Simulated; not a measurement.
# ScCo (P1): band structure with LDA

Aim: the band structure of ScCo with LDA.

Program: an electronic-structure code. These are calculated values, not measurements. Logs are shortened: lines on timing, memory, paths and dates and some standing lists are left out, and cuts for length are marked.

**1. The cell of the first run**

The typed cell holds 2 atoms: a = 3.145 Å, b = 3.145 Å, c = 3.145 Å, α = 90.00°, β = 90.00°, γ = 90.00°.

**2. Band structure, LDA, collinear spin, random start (atoms moved at random, drawn with an rms of 0.1 Å)**

input.yaml reads:

```yaml
crystal:
  lattice:
    - [3.145, 0.0, 0.0]
    - [0.0, 3.145, 0.0]
    - [0.0, 0.0, 3.145]
  atoms:
    - { symbol: Co, position: [0.00118, -0.004696, -0.010591], spin: 1.17 }
    - { symbol: Sc, position: [0.488803, 0.4554, 0.506521] }
kpoints:
  mp_grid: { grid: [8, 8, 8] }
  band_path:
    path:
      - [0.0, 0.0, 0.0]
      - [0.0, 0.5, 0.0]
      - [0.5, 0.5, 0.0]
      - [0.0, 0.0, 0.0]
      - [0.5, 0.5, 0.5]
      - [0.0, 0.5, 0.0]
    npoints: 8
scf:
  occupations: { method: methfessel_paxton, width: 0.2 }
hamiltonian:
  xc: lda
  pseudopotentials: { kind: all_electron, lapw: { basis_error: 0.001 } }
magnetization:
  spin_polarized: true
output:
  forces: true
  stress: true
  eigenvalues: true
```

Potentials or basis: all-electron LAPW, scalar-relativistic.

The run is started by

```bash
> dft run input.yaml --threads 2 --pin off --max-ram 6144MiB --backend cpu --events-out ev --progress --plain --runs-dir out
```

The program printed:

```text
Warning: RAYON_NUM_THREADS=2 ignored (pool sized by the plan → 2); use --threads N
LAPW: plane waves up to 8.414 Å⁻¹, error target 1.0e-3 eV per atom; small_component_spin mean_spin; Sc in spheres of 1.280 Å, 17 of its electrons in bands, Dirac shells []; Co in spheres of 1.318 Å, 17 of its electrons in bands, Dirac shells [] (how accurate: hamiltonian.pseudopotentials.lapw.basis_error, Limitations)
Engine: dft, aarch64-unknown-linux-gnu
Pseudopotentials: kind: all_electron
Pseudopotential: Co, LAPW, valence charge 17, lapw/all_electron/scalar/gaussian/Co, Koelling and Harmon's equation, gaussian nucleus
Pseudopotential: Sc, LAPW, valence charge 17, lapw/all_electron/scalar/gaussian/Sc, Koelling and Harmon's equation, gaussian nucleus
Functional definition: SPW92
  exchange = slater_x
  correlation = pw_c
Crystal: 2 atoms, lattice volume = 31.107 Å³
Basis set: ecut = 269.7226826273089 eV, 305 PW (Γ), exchange–correlation at level 2
Bands: 22, of which v1, the nominal top of the filled ones, is band 17 counted from 1 (16 counted from 0)
Symmetry: 1 space group operations
Space group: P1 (ITA 1), of the structure as read, at distance tolerance 3.1e-5 Å
Magnetic group: BNS 1.1 (UNI 1), of the structure as read, at distance tolerance 3.1e-5 Å
k-points: 260 of 512 (time reversal used)
Non-local potential: Co, projectors of the file, none
Non-local potential: Sc, projectors of the file, none
Initial density: superposition of atomic densities (chi_scale 0.1, normalization cell)
Starting moments: Σ|m| = 1.17 μB on 1 of 2 sites
Initial wavefunctions: plane waves of lowest kinetic energy (no species holds an atomic orbital)
Functional: x = slater, c = lda
iter 1 solved again at ethr=3.22e-3 eV; its pass at ethr=1.00e-1 eV (dr2=1.09e0 eV) is discarded
SCF iter   1: F=—  HF=-58604.050974 eV  |F-HF|=—  |Δ(HF+E_count)|=         —  Δρ=3.69e-2 (↑1.78e-2 ↓3.69e-2)  dr2=1.09e0  dr2_m=1.13e-1  M=0.328 μB ∫|m|=0.554 μB  β_m=0.30  ethr=3.22e-3  ⟨swp⟩=2.0  Hψ=72272  notcnv=0
Mixer restart at iter 1: flushing history
preconditioner: auto → none  [metal: Δε(μ)=0.067 eV  Ē_g=12.776 eV  σ=0.200 eV  W_gap=0.19  n_scr=6 (ndim 8)  ℏωp=28.2 eV  f_vac=0.000  D(μ)=1.20/eV (n_scr^D=6)  sad-step TF]
SCF iter   2: F=—  HF=-58603.976925 eV  |F-HF|=—  |Δ(HF+E_count)|=   7.40e-2  Δρ=2.21e-2 (↑1.51e-2 ↓2.21e-2)  dr2=2.31e-1  dr2_m=7.33e-2  M=0.244 μB ∫|m|=0.497 μB  β_m=0.44  ethr=3.21e-3  ⟨swp⟩=2.0  Hψ=34491  notcnv=0
[... 22 lines left out ...]
SCF iter  21: F=-58603.805098 eV  HF=-58603.805098 eV  |F-HF|=8.80e-8  |Δ(HF+E_count)|=   1.33e-6  S|Δr|=    0.00e0  Δρ=7.51e-6 (↑6.03e-6 ↓7.51e-6)  dr2=1.49e-8  dr2_m=9.99e-9  M=0.191 μB ∫|m|=0.406 μB  β_m=0.58  ethr=5.09e-11  ⟨swp⟩=3.0  Hψ=37332  notcnv=0
SCF iter  22: F=-58603.805098 eV  HF=-58603.805098 eV  |F-HF|=9.96e-9  |Δ(HF+E_count)|=   2.20e-7  S|Δr|=    0.00e0  Δρ=3.45e-6 (↑3.45e-6 ↓3.23e-6)  dr2=4.55e-9  dr2_m=2.51e-9  M=0.190 μB ∫|m|=0.404 μB  β_m=0.72  ethr=4.37e-11  ⟨swp⟩=3.0  Hψ=36872  notcnv=0
SCF iter  23: F=-58603.805098 eV  HF=-58603.805098 eV  |F-HF|=2.34e-8  |Δ(HF+E_count)|=   4.35e-8  S|Δr|=    0.00e0  Δρ=1.41e-6 (↑1.41e-6 ↓1.10e-6)  dr2=1.24e-9  dr2_m=1.75e-10  M=0.190 μB ∫|m|=0.403 μB  β_m=0.58  ethr=1.34e-11  ⟨swp⟩=3.0  Hψ=37156  notcnv=0
SCF iter  24: F=-58603.805098 eV  HF=-58603.805098 eV  |F-HF|=7.64e-10  |Δ(HF+E_count)|=   2.79e-9  S|Δr|=    0.00e0  Δρ=5.33e-7 (↑4.72e-7 ↓5.33e-7)  dr2=2.44e-10  dr2_m=4.09e-11  M=0.190 μB ∫|m|=0.403 μB  ethr=5.79e-12 (applied; sched 3.64e-12)  ⟨swp⟩=2.5  Hψ=34988  notcnv=0
SCF 1 converged in 24 iterations: F = -58603.805098 eV  dr2 = 2.44e-10
NSCF: frozen V_eff on 41 k-points
this state was not tested for a lower state beside it, because cold or Methfessel-Paxton smearing, or corrected tetrahedra, fill the levels in a way that the test cannot read (fill_not_monotonic; see scf.lower_state_search)
SCF converged after 24 iterations
Magnetization: 0.1899 μB (17.0950 up, 16.9050 down)
Absolute magnetization: 0.4034 μB (∫|ρ↑−ρ↓|)
Spin contamination: 0.0163 ħ² per cell (⟨S²⟩ above its minimum at these occupations)
Per-site moments (μB) at R_I (Å): [(0.2916508462498122, 1.3180219055501816), (-0.056682397507570315, 1.280451092529357)]
Free energy (F): -58603.805098 eV
Harris-Foulkes:  -58603.805098 eV  (|F-HF|=7.64e-10)
Internal energy: -58603.802287 eV  (E = F + TS)
E sigma→0 (E₀):  -58603.804396 eV
Entropy (-TS):   -0.002811 eV (-1.406 meV/atom)
Fermi energy:    13.810987 eV
Step filling:    the computed levels leave a gap of 0.0001 eV = 0.0 smearing widths at the electron count; against every level under it full and every level over it empty, smearing changes F+E_penalty+E_count by -3.770 meV and its σ→0 estimate by -3.067 meV
--- Per-component energies (eV) ---
  E_band       = -2628.668974
  E_kinetic    = 59311.654551
  E_xc         = -2576.269995
  E_electrostatic = -115339.186842  (all electrons and nuclei)
  E_smearing   = -0.002811  (= −TS)
  E_closure    = 0.000000  (closes the sum)
  E_atoms      = -58588.584802  (free atoms, spherical and without spin; not in F)
  Σ components = -58603.805098   (vs F -58603.805098, Δ=0.00e0)
  Basis errors (estimates in eV, not in F): energy 2.3e-4 per atom: plane waves 2.0e-4 (1.1e-4 summed), levels above the bands 1.9e-262, relativity 4.4e-9, radial functions 3.5e-5, core shells 3.4e-7; eigenvalues (radial functions only) 1.4e-6; not estimated: angular momenta, meshes, grids; target (lapw.basis_error) 1.0e-3; muffin-tin radii Sc 1.280 Å, Co 1.318 Å
--- Forces (eV/Å), atoms counted from 1 ---
  atom   1  Co    -0.12806624    -0.40617110     0.17677326
  atom   2  Sc     0.12806630     0.40617129    -0.17677332
  max |Σ_I F_I| component: 1.94e-7 eV/Å
--- Stress (GPa, compression-positive) ---
      -11.870872       0.125069      -0.055448
        0.125069     -12.135783      -0.172291
       -0.055448      -0.172291     -11.896515
  P = ⅓ Tr σ = -11.9677 GPa (-119.677 kbar)
--- Band table (eV; the first three rows and the last of 520) ---
  k-point 0 ↑: bands = ["-367.5167", "-367.5152", "-367.5148", "-79.8845", "-43.5948", "-43.5892", "-43.5849", "-34.4399", "-13.2129", "-13.2089", "-13.2085", "7.3912", "11.0661", "11.1075", "12.9552", "12.9959", "12.9961", "15.5373", "15.6264", "18.1458", "18.1469", "18.1928"]
  k-point 1 ↑: bands = ["-367.5167", "-367.5152", "-367.5148", "-79.8844", "-43.5956", "-43.5898", "-43.5852", "-34.4344", "-13.2615", "-13.2087", "-13.2047", "7.6743", "11.1756", "11.2102", "12.9347", "12.9698", "13.0234", "15.4449", "15.6259", "17.7154", "17.7205", "18.1175"]
  k-point 2 ↑: bands = ["-367.5167", "-367.5152", "-367.5148", "-79.8841", "-43.5988", "-43.5905", "-43.5853", "-34.4211", "-13.3863", "-13.1992", "-13.1954", "8.4769", "11.4289", "11.4692", "12.8854", "12.9054", "13.0954", "15.1667", "15.4163", "16.8937", "16.9403", "18.0267"]
  k-point 259 ↓: bands = ["-367.5274", "-367.5258", "-367.5254", "-79.5440", "-43.2773", "-43.2721", "-43.2680", "-34.3810", "-13.5140", "-13.5101", "-13.5097", "12.3488", "12.3497", "12.3589", "12.9101", "12.9309", "12.9426", "13.8119", "13.8147", "18.7643", "18.7693", "19.5762"]
```

bands.tsv:

```text
# k_distance	band_0_up	band_1_up	band_2_up	band_3_up	band_4_up	band_5_up	band_6_up	band_7_up	band_8_up	band_9_up	band_10_up	band_11_up	band_12_up	band_13_up	band_14_up	band_15_up	band_16_up	band_17_up	band_18_up	band_19_up	band_20_up	band_21_up	band_0_dn	band_1_dn	band_2_dn	band_3_dn	band_4_dn	band_5_dn	band_6_dn	band_7_dn	band_8_dn	band_9_dn	band_10_dn	band_11_dn	band_12_dn	band_13_dn	band_14_dn	band_15_dn	band_16_dn	band_17_dn	band_18_dn	band_19_dn	band_20_dn	band_21_dn
[... 51 lines left out ...]
6.553370	-381.327688	-381.326197	-381.325749	-93.694796	-57.414204	-57.399951	-57.398902	-48.213308	-27.372418	-26.993584	-26.992798	-3.194918	-2.617376	-1.859901	-0.980324	-0.965807	-0.612960	0.162780	0.896662	2.208372	2.213577	4.076592	-381.338382	-381.336831	-381.336391	-93.356362	-57.086863	-57.072363	-57.071274	-48.257071	-27.418464	-27.038658	-27.037856	-3.136239	-2.660278	-1.552162	-0.784006	-0.766841	-0.401424	0.475250	0.848298	2.165249	2.170606	4.030665
```

Wall time 3.5 min (2 threads of Arm Neoverse V1, shared host); peak memory 0.92 GiB.

What came out:

| Property | Result |
| --- | --- |
| Free energy | -58603.8051 eV |
| Pressure | -12.0 GPa |
| Largest force | 0.461 eV/Å |
| Band gap along the path | none (metal or under the smearing width) |
| Net moment | 0.19 μB per cell |
| Absolute moment | 0.40 μB per cell |
| Site moments | Co +0.29; Sc -0.06 μB |

Forces on the atoms (eV/Å):
```
Co  -0.128 -0.406  0.177
Sc   0.128  0.406 -0.177
```

Stress tensor (GPa, compression positive):
```
-11.87   0.13  -0.06
  0.13 -12.14  -0.17
 -0.06  -0.17 -11.90
```

Levels at the corners of the path, in eV from the Fermi level:
Spin up:
| point | band 15 | band 16 | band 17 | band 18 | band 19 | band 20 |
| --- | --- | --- | --- | --- | --- | --- |
| Γ | -0.86 | -0.82 | -0.81 | 1.73 | 1.82 | 4.33 |
| X | -0.98 | -0.97 | -0.61 | 0.16 | 0.90 | 2.21 |
| M | -1.52 | -0.41 | 0.18 | 1.20 | 1.28 | 2.44 |
| Γ | -0.86 | -0.82 | -0.81 | 1.73 | 1.82 | 4.33 |
| R | -0.87 | -0.85 | -0.84 | -0.39 | -0.39 | 5.00 |
| X | -0.98 | -0.97 | -0.61 | 0.16 | 0.90 | 2.21 |
Spin down:
```
point  band 15  band 16  band 17  band 18  band 19  band 20
    Γ    -0.66    -0.62    -0.62     1.82     1.92     4.31
    X    -0.78    -0.77    -0.40     0.48     0.85     2.17
    M    -1.36    -0.02     0.44     1.17     1.26     2.47
    Γ    -0.66    -0.62    -0.62     1.82     1.92     4.31
    R    -0.90    -0.88    -0.87     0.00     0.00     4.95
    X    -0.78    -0.77    -0.40     0.48     0.85     2.17
```
